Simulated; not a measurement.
Born–Oppenheimer molecular dynamics of a periodic cell of 25 atoms, Na5Si2Bi2B2O14 (host Na3SiBiBO7, host structure P2_1/m, one Na atom removed). It goes on from the last frame of an earlier run, with new velocities.

Level of theory: DFT PBE, scalar-relativistic, plane waves, PAW. Settings: cutoff 420 eV, k mesh 2x1x1, fermi-dirac smearing 0.05 eV, no spin polarisation.

* ensemble: NVT, Langevin thermostat
* time step: 1.5 fs
* steps asked: 400
* set temperature: 800 K
* friction: 0.02 /fs
* seed: 573288

Frames 30 fs apart, positions in Å, forces in eV/Å.

Velocities at 165.0 fs (Å/ps):

```
Na 3.60 -3.70 -1.36
Na -3.55 7.45 0.56
Na -5.62 1.58 9.46
Na 0.94 -2.59 9.41
Na 4.34 0.06 0.95
Si -8.61 4.15 -2.11
Si -3.73 0.96 -4.24
B 9.58 3.75 -9.41
B -2.96 -6.88 -7.60
Bi 1.75 0.69 -1.37
Bi 1.61 -2.49 -0.38
O 15.93 -3.30 -7.20
O -7.12 -1.45 5.13
O -23.35 1.98 6.76
O -3.16 8.95 4.68
O 7.31 5.38 -3.24
O -10.19 -1.30 7.28
O -0.02 -1.84 1.68
O -5.46 1.72 -3.97
O -3.98 -0.64 10.21
O 7.35 1.07 -2.54
O 2.53 6.49 14.52
O -7.21 -3.84 -2.07
O 0.78 -1.40 -10.51
O 2.72 3.88 -6.12
```

```xyz
25
Lattice="5.3753 0.0000 0.0000 0.0000 7.0183 0.0000 -0.0827 0.0000 9.3009" Properties=species:S:1:pos:R:3:forces:R:3 time_fs=165.0 energy_less_start_eV=0.534 T=821
Na 1.650 0.888 8.518 -0.34 0.35 -0.22
Na 4.233 3.249 6.949 -0.24 -0.20 0.89
Na 1.217 3.554 1.870 0.35 -0.12 -0.09
Na 1.363 6.953 2.547 0.05 0.10 -0.18
Na 3.856 5.948 0.931 0.64 -0.29 -0.21
Si 1.662 1.791 5.395 -0.52 2.67 0.45
Si 3.857 5.166 3.954 0.41 2.14 0.98
B 1.315 5.377 8.686 -0.42 -0.68 -3.77
B 3.950 1.516 0.643 1.73 1.79 2.89
Bi 1.087 5.234 6.031 2.58 0.70 1.06
Bi 4.402 1.956 3.446 -1.27 -1.30 -0.98
O 3.801 1.627 8.654 -0.31 -0.33 -1.23
O 0.149 5.209 7.896 -1.03 0.05 2.26
O 2.415 5.492 7.841 1.13 0.09 -1.74
O 1.021 0.436 5.988 -0.18 -0.35 -0.09
O 1.227 3.151 6.422 0.05 -1.84 -0.61
O 3.271 1.907 5.462 0.77 -0.16 -0.79
O 4.574 4.983 5.452 -1.67 -0.48 -1.10
O 1.140 2.281 3.859 0.30 -1.32 0.97
O 2.218 5.083 4.174 -0.30 -0.12 -0.06
O 4.467 4.151 2.876 -0.26 -0.80 -0.59
O 4.197 6.656 3.398 0.18 0.28 -0.71
O 2.908 1.774 1.580 -0.07 -0.49 -0.43
O 5.238 1.358 1.374 -0.81 0.05 -0.70
O 1.684 5.559 0.620 -0.76 0.24 3.99
25
Lattice="5.3753 0.0000 0.0000 0.0000 7.0183 0.0000 -0.0827 0.0000 9.3009" Properties=species:S:1:pos:R:3:forces:R:3 time_fs=195.0 energy_less_start_eV=0.771 T=763
Na 1.720 0.871 8.438 -0.18 0.41 -0.07
Na 4.012 3.450 7.142 -0.07 -0.23 0.07
Na 1.155 3.627 1.889 0.43 -0.17 0.09
Na 1.538 7.006 2.754 -0.03 0.05 -0.57
Na 4.044 5.974 0.838 0.10 -0.10 -0.12
Si 1.571 1.937 5.451 1.84 -2.32 0.47
Si 3.856 5.316 3.902 -0.35 1.06 -0.06
B 1.061 5.425 8.800 1.01 -0.96 -1.47
B 3.984 1.655 0.564 -0.21 -0.79 1.22
Bi 1.143 5.292 6.044 -1.60 0.09 -1.71
Bi 4.447 1.899 3.454 -2.31 0.76 -0.74
O 3.933 1.634 8.545 -0.25 0.48 -1.05
O -0.087 5.124 8.187 0.15 0.30 -0.21
O 2.307 5.531 7.589 0.28 0.22 3.16
O 1.015 0.393 5.942 0.08 1.59 0.13
O 1.218 3.136 6.505 -0.29 -0.30 -0.48
O 3.226 1.817 5.295 -0.28 0.48 0.81
O 4.543 4.993 5.312 0.96 -0.14 2.37
O 1.139 2.048 3.890 -0.16 0.47 -0.57
O 2.219 5.050 4.123 -0.42 0.65 0.42
O 4.363 4.186 2.928 0.53 -1.01 -2.27
O 4.233 6.811 3.311 -0.39 -2.03 -0.08
O 2.838 1.684 1.354 -0.31 0.50 -0.04
O 5.117 1.283 1.288 1.06 0.73 0.15
O 1.553 5.618 0.721 0.41 0.26 0.54
25
Lattice="5.3753 0.0000 0.0000 0.0000 7.0183 0.0000 -0.0827 0.0000 9.3009" Properties=species:S:1:pos:R:3:forces:R:3 time_fs=225.0 energy_less_start_eV=0.928 T=1037
Na 1.670 0.914 8.253 -0.15 0.26 0.60
Na 3.882 3.626 7.382 0.16 -0.35 -0.16
Na 1.211 3.647 1.929 0.43 -0.33 0.27
Na 1.618 7.153 3.008 0.13 -0.33 -1.11
Na 4.250 6.123 0.610 -0.33 -0.36 0.18
Si 1.738 1.881 5.587 1.38 -1.89 -1.90
Si 3.886 5.318 3.853 -0.45 0.06 -0.30
B 1.094 5.351 8.893 1.06 1.01 -2.32
B 4.235 1.578 0.584 -0.26 0.81 2.67
Bi 1.134 5.358 6.112 0.17 -1.18 1.02
Bi 4.513 1.857 3.439 -1.40 1.55 -0.23
O 3.914 1.443 8.596 0.61 -0.07 -1.68
O -0.043 5.311 8.062 0.26 -0.51 0.87
O 2.302 5.569 8.077 -0.37 -0.79 -0.36
O 1.020 0.403 6.028 0.78 1.18 -0.15
O 1.074 2.931 6.528 -0.02 2.53 2.00
O 3.439 1.890 5.453 -1.95 0.13 0.38
O 4.542 5.160 5.362 -0.05 0.09 -0.12
O 1.195 2.160 4.049 0.04 -0.41 -0.94
O 2.190 5.256 4.201 1.11 -0.08 -0.50
O 4.421 4.149 2.827 -0.60 0.18 0.50
O 4.103 6.789 3.052 -0.07 -2.02 0.93
O 2.948 1.759 1.183 1.31 0.13 0.70
O 5.426 1.463 1.366 -1.24 0.56 -1.17
O 1.381 5.562 0.874 -0.53 -0.18 0.81
25
Lattice="5.3753 0.0000 0.0000 0.0000 7.0183 0.0000 -0.0827 0.0000 9.3009" Properties=species:S:1:pos:R:3:forces:R:3 time_fs=255.0 energy_less_start_eV=1.072 T=859
Na 1.476 1.112 8.435 0.12 0.32 0.27
Na 3.844 3.667 7.232 0.08 -0.26 0.24
Na 1.330 3.625 2.076 0.47 0.15 0.00
Na 1.550 7.155 2.961 0.41 -0.43 -1.05
Na 4.514 6.265 0.508 -1.43 -0.09 0.34
Si 1.821 1.875 5.562 -2.04 2.00 0.41
Si 3.919 5.285 3.893 -1.15 -1.95 0.30
B 1.157 5.425 8.831 2.32 -0.37 0.73
B 4.300 1.692 0.507 -0.36 -0.01 1.39
Bi 1.102 5.383 6.159 1.22 -0.15 -0.09
Bi 4.547 1.884 3.454 -1.61 0.53 -0.42
O 4.218 1.319 8.494 -0.30 0.80 1.39
O 0.061 5.327 8.065 -1.35 -0.37 -1.96
O 2.425 5.591 8.200 -1.11 -0.24 -0.35
O 1.173 0.549 6.205 -0.90 -1.13 -0.12
O 1.481 3.171 6.621 -0.33 0.14 -0.45
O 3.363 1.864 5.739 3.37 0.06 -1.29
O 4.506 5.263 5.422 0.07 -0.39 0.32
O 1.271 2.276 4.042 0.29 -1.03 0.27
O 2.224 5.282 4.076 0.15 -0.18 0.84
O 4.466 4.059 2.931 -0.61 -0.24 0.83
O 4.176 6.589 3.078 1.07 2.60 -1.32
O 3.096 1.736 1.360 1.97 0.15 -1.22
O 5.543 1.817 1.214 -1.58 -0.24 -0.05
O 1.054 5.438 0.851 1.22 0.31 1.01
25
Lattice="5.3753 0.0000 0.0000 0.0000 7.0183 0.0000 -0.0827 0.0000 9.3009" Properties=species:S:1:pos:R:3:forces:R:3 time_fs=285.0 energy_less_start_eV=1.112 T=948
Na 1.173 1.353 8.538 0.39 -0.01 0.04
Na 3.905 3.625 7.187 0.11 -0.16 0.27
Na 1.323 3.419 2.179 1.42 1.69 0.21
Na 1.584 7.133 2.531 0.11 -0.30 -0.25
Na 4.500 6.410 0.397 -0.67 -0.94 0.18
Si 1.887 1.950 5.725 -0.10 1.04 -3.72
Si 3.875 5.298 3.913 -1.11 1.17 0.22
B 1.244 5.301 8.738 0.92 1.16 3.53
B 4.317 1.797 0.626 1.13 -0.82 -0.51
Bi 1.103 5.340 6.164 1.06 1.91 -1.04
Bi 4.478 1.930 3.447 -0.14 -2.36 0.27
O 4.287 1.310 8.613 -0.78 1.65 1.46
O 0.113 5.191 8.052 -2.69 -0.67 -1.43
O 2.410 5.419 8.074 1.42 0.04 -1.04
O 1.201 0.658 6.277 -0.78 -2.15 1.55
O 1.597 3.324 6.621 -0.25 -1.76 -0.44
O 3.492 1.907 5.446 0.59 0.15 0.08
O 4.521 5.179 5.359 1.26 0.13 2.86
O 1.309 1.994 4.014 -0.28 0.34 1.40
O 2.239 5.089 4.233 -0.50 1.00 -0.10
O 4.194 3.912 3.250 0.57 -0.41 -2.60
O 4.383 6.583 3.074 -0.29 0.34 -0.35
O 3.204 1.731 1.453 -0.34 0.25 0.00
O 5.559 2.035 1.290 -1.57 -0.91 -0.57
O 1.245 5.583 0.792 0.52 -0.40 -0.06
25
Lattice="5.3753 0.0000 0.0000 0.0000 7.0183 0.0000 -0.0827 0.0000 9.3009" Properties=species:S:1:pos:R:3:forces:R:3 time_fs=315.0 energy_less_start_eV=-0.133 T=996
Na 1.292 1.529 8.563 0.02 0.05 -0.23
Na 4.105 3.562 7.350 -0.34 -0.83 -0.17
Na 1.470 3.589 2.208 0.45 0.68 -0.02
Na 1.565 7.177 2.201 -0.14 0.46 0.80
Na 4.253 6.205 0.226 -0.37 -0.14 0.08
Si 1.797 1.822 5.495 -0.31 -1.98 1.39
Si 3.899 5.322 3.977 -0.83 1.41 -1.99
B 1.411 5.244 8.783 -0.61 0.90 1.99
B 4.284 1.772 0.732 3.58 1.08 -3.73
Bi 1.138 5.343 6.169 0.65 -0.45 0.92
Bi 4.371 1.902 3.470 0.35 -0.44 -1.03
O 4.112 1.534 8.659 0.07 0.07 0.86
O 0.158 5.003 8.153 0.90 0.57 0.14
O 2.510 5.182 7.954 0.34 0.06 -0.52
O 1.131 0.420 6.350 0.76 0.88 -0.81
O 1.307 2.936 6.541 0.17 1.63 -0.14
O 3.486 1.766 5.403 -1.48 0.10 0.22
O 4.567 5.035 5.413 0.47 0.02 0.78
O 1.148 1.908 3.988 0.46 0.13 -0.23
O 2.198 5.342 4.361 1.23 0.19 -1.11
O 4.055 4.061 2.955 -0.03 -0.09 0.22
O 4.450 6.695 3.039 -0.90 -1.66 1.84
O 3.259 1.578 1.475 -4.43 -0.43 2.76
O 5.488 2.171 1.308 0.16 -0.70 0.17
O 1.595 5.695 0.803 -0.19 -1.51 -2.20
25
Lattice="5.3753 0.0000 0.0000 0.0000 7.0183 0.0000 -0.0827 0.0000 9.3009" Properties=species:S:1:pos:R:3:forces:R:3 time_fs=345.0 energy_less_start_eV=0.131 T=692
Na 1.531 1.579 8.727 -0.12 0.19 -0.16
Na 4.314 3.522 7.441 -0.51 0.08 -0.91
Na 1.609 3.873 2.164 -0.17 -0.89 0.56
Na 1.329 7.234 2.364 0.29 -0.23 -0.05
Na 4.037 6.092 0.092 0.10 0.27 0.32
Si 1.537 1.817 5.611 1.81 -0.90 -1.88
Si 3.817 5.311 3.986 2.45 0.33 -0.46
B 1.504 5.226 8.802 1.00 0.22 1.14
B 4.305 1.868 0.684 1.99 -0.03 -3.27
Bi 1.173 5.354 6.166 -0.62 -1.70 0.13
Bi 4.314 1.887 3.466 0.07 0.11 0.48
O 4.160 1.818 8.569 -0.59 -0.87 2.43
O 0.272 5.130 8.208 -0.19 0.58 -0.20
O 2.615 5.099 7.824 -1.24 0.46 0.97
O 1.047 0.366 6.135 -0.52 -0.21 1.25
O 0.859 2.963 6.437 0.24 1.88 1.29
O 3.198 1.834 5.544 0.10 0.28 -0.33
O 4.560 4.846 5.436 0.20 1.03 -0.84
O 1.165 1.917 4.004 -0.84 0.29 -0.82
O 2.253 5.495 4.355 -1.07 0.00 -0.54
O 3.966 4.023 2.937 -0.10 1.07 0.43
O 4.447 6.726 3.232 -0.66 -2.14 0.81
O 3.266 1.563 1.440 -3.28 -0.41 1.33
O 5.499 2.019 1.315 1.34 0.28 0.73
O 1.751 5.491 0.853 0.29 0.31 -2.42
25
Lattice="5.3753 0.0000 0.0000 0.0000 7.0183 0.0000 -0.0827 0.0000 9.3009" Properties=species:S:1:pos:R:3:forces:R:3 time_fs=375.0 energy_less_start_eV=-0.063 T=769
Na 1.776 1.669 8.862 -0.66 0.01 -0.40
Na 4.316 3.578 7.158 -0.70 -0.91 0.38
Na 1.720 3.708 2.273 -0.22 -0.12 -0.17
Na 1.242 7.107 2.629 0.47 -0.51 -0.60
Na 4.062 5.871 0.003 -0.15 0.60 0.64
Si 1.530 1.813 5.594 0.80 0.91 -0.35
Si 3.910 5.217 3.937 -0.69 1.90 3.83
B 1.489 5.364 8.734 0.59 -1.19 0.21
B 4.313 1.854 0.779 0.76 -0.37 -1.62
Bi 1.171 5.358 6.126 0.61 -0.08 0.01
Bi 4.258 1.864 3.449 -0.01 0.14 0.56
O 4.043 1.760 8.726 0.37 0.24 0.52
O 0.247 5.348 8.121 0.17 0.06 0.06
O 2.545 5.090 7.808 -0.09 0.50 -0.70
O 0.932 0.509 6.464 1.00 0.27 -1.07
O 1.022 3.138 6.437 0.34 -0.23 -0.14
O 3.213 2.029 5.466 -0.81 -0.42 -0.06
O 4.604 5.001 5.463 -0.36 -0.22 -0.95
O 1.092 1.908 3.945 -0.38 -0.23 1.57
O 2.272 5.229 4.217 -1.46 0.17 0.65
O 4.020 4.087 2.905 1.19 -2.47 -2.07
O 4.334 6.681 3.532 1.06 1.52 -1.71
O 3.112 1.698 1.481 0.13 0.06 1.11
O 5.540 1.942 1.450 -1.15 -0.19 -0.15
O 1.944 5.436 0.716 -0.80 0.56 0.46
25
Lattice="5.3753 0.0000 0.0000 0.0000 7.0183 0.0000 -0.0827 0.0000 9.3009" Properties=species:S:1:pos:R:3:forces:R:3 time_fs=405.0 energy_less_start_eV=0.324 T=928
Na 1.760 1.678 8.667 -0.76 -0.12 -0.24
Na 4.106 3.516 6.883 -0.07 -0.83 1.22
Na 1.839 3.426 2.291 -0.90 1.00 -0.16
Na 1.419 6.899 2.712 -0.19 -0.24 -0.63
Na 4.053 5.920 0.030 0.48 0.18 0.29
Si 1.587 1.935 5.566 -1.50 0.49 0.99
Si 3.779 5.277 3.940 -0.13 -2.85 2.31
B 1.621 5.253 8.803 -0.64 1.17 0.44
B 4.251 1.711 0.785 -1.00 1.15 -0.81
Bi 1.190 5.399 6.134 -1.03 -0.28 0.28
Bi 4.300 1.848 3.432 0.12 1.01 0.18
O 3.960 1.840 8.770 -0.03 -0.49 1.18
O 0.373 5.340 8.167 -0.70 -0.17 0.68
O 2.611 5.151 7.779 0.82 -0.26 1.02
O 1.245 0.624 6.467 0.50 -0.25 -0.47
O 1.052 3.195 6.460 0.64 -0.44 -0.05
O 3.135 2.229 5.143 0.76 -0.43 0.20
O 4.457 4.916 5.410 0.27 1.22 0.12
O 0.837 1.920 4.087 1.19 -0.42 -0.19
O 2.089 4.899 4.151 1.68 1.76 -0.63
O 4.336 4.073 3.003 -0.26 -1.06 -1.32
O 4.401 6.683 3.558 -0.18 1.88 -1.14
O 3.065 1.742 1.790 0.23 -0.91 -1.78
O 5.427 1.690 1.480 0.54 -0.36 0.43
O 1.887 5.504 0.866 0.16 -0.77 -1.90
```

Of the whole run (600 fs, mean temperature of the second half 797 K): A run of 0.6 ps of so small a system gives no equilibrium averages. Limits of this set-up: coarse k mesh, odd electron count without spin.

Time of the run: 21 min on 1 thread of AMD EPYC 9R14 (Zen 4), with other jobs on the host, peak memory 0.74 GiB.
